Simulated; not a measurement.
# Cd2TeS: energies, forces and stress near the listed structure

Method: DFT PBEsol, scalar-relativistic, plane waves, PAW.

## (1) The system as given

The structure is trigonal, space group P3m1 (No. 156). Conventional cell: a = 4.442 Å, b = 4.442 Å, c = 7.270 Å, α = 90.00°, β = 90.00°, γ = 120.00°. Around Cd (site symmetry 3m) lie 1 S at 2.57 Å and 3 Te at 2.81 Å. Cd (site symmetry 3m) has 3 S at 2.66 Å and 1 Te at 2.87 Å as nearest neighbours. Te (site symmetry 3m) has 4 Cd at 2.81 to 2.87 Å as nearest neighbours. Around S (site symmetry 3m) lie 4 Cd at 2.57 to 2.66 Å.

Coordinates:

```cif
data_structure
_symmetry_space_group_name_H-M 'P3m1'
_symmetry_Int_Tables_number 156
_cell_length_a 4.4422
_cell_length_b 4.4422
_cell_length_c 7.2696
_cell_angle_alpha 90.000
_cell_angle_beta 90.000
_cell_angle_gamma 120.000
_cell_volume 124.23
loop_
_atom_site_label
_atom_site_type_symbol
_atom_site_symmetry_multiplicity
_atom_site_Wyckoff_symbol
_atom_site_fract_x
_atom_site_fract_y
_atom_site_fract_z
_atom_site_occupancy
Cd1 Cd 1 c 0.66667 0.33333 0.47354 1
Cd2 Cd 1 a 0.00000 0.00000 0.02425 1
Te1 Te 1 a 0.00000 0.00000 0.63004 1
S1 S 1 c 0.66667 0.33333 0.12016 1
```

The structure comes from the Materials Project (structure only).

## (2) Another functional, on a distorted cell: r2SCAN

What differs from the listed cell: strain xx, yy, zz, yz, xz, xy = +1.3, +1.3, +1.3, +0.0, +0.0, +0.0 %.

input.yaml

```yaml
crystal:
  lattice:
    - [4.4984114989, 0.0, 0.0]
    - [-2.2492057495, 3.8957386348, 0.0]
    - [0.0, 0.0, 7.3615958828]
  atoms:
    - { symbol: Cd, position: [0.66666667, 0.33333333, 0.473542] }
    - { symbol: Cd, position: [0.0, 0.0, 0.024255] }
    - { symbol: Te, position: [0.0, 0.0, 0.630038] }
    - { symbol: S, position: [0.66666667, 0.33333333, 0.120165] }
basis:
  ecutwfc: 500
kpoints:
  mp_grid: { grid: [12, 12, 6] }
hamiltonian:
  xc: r2scan
scf:
  occupations: { method: gaussian, width: 0.1 }
output:
  forces: true
  stress: true
  eigenvalues: true
```

On the command line:

```sh
$ dft run input.yaml --threads 1 --pin off --max-ram 1331MiB --backend cpu --events-out ev --progress --plain --runs-dir out
```

Q: Estimate wall time and peak memory on 1 thread of an x86-64 CPU, shared host.

About 24 s, with a peak of 0.94 GiB.
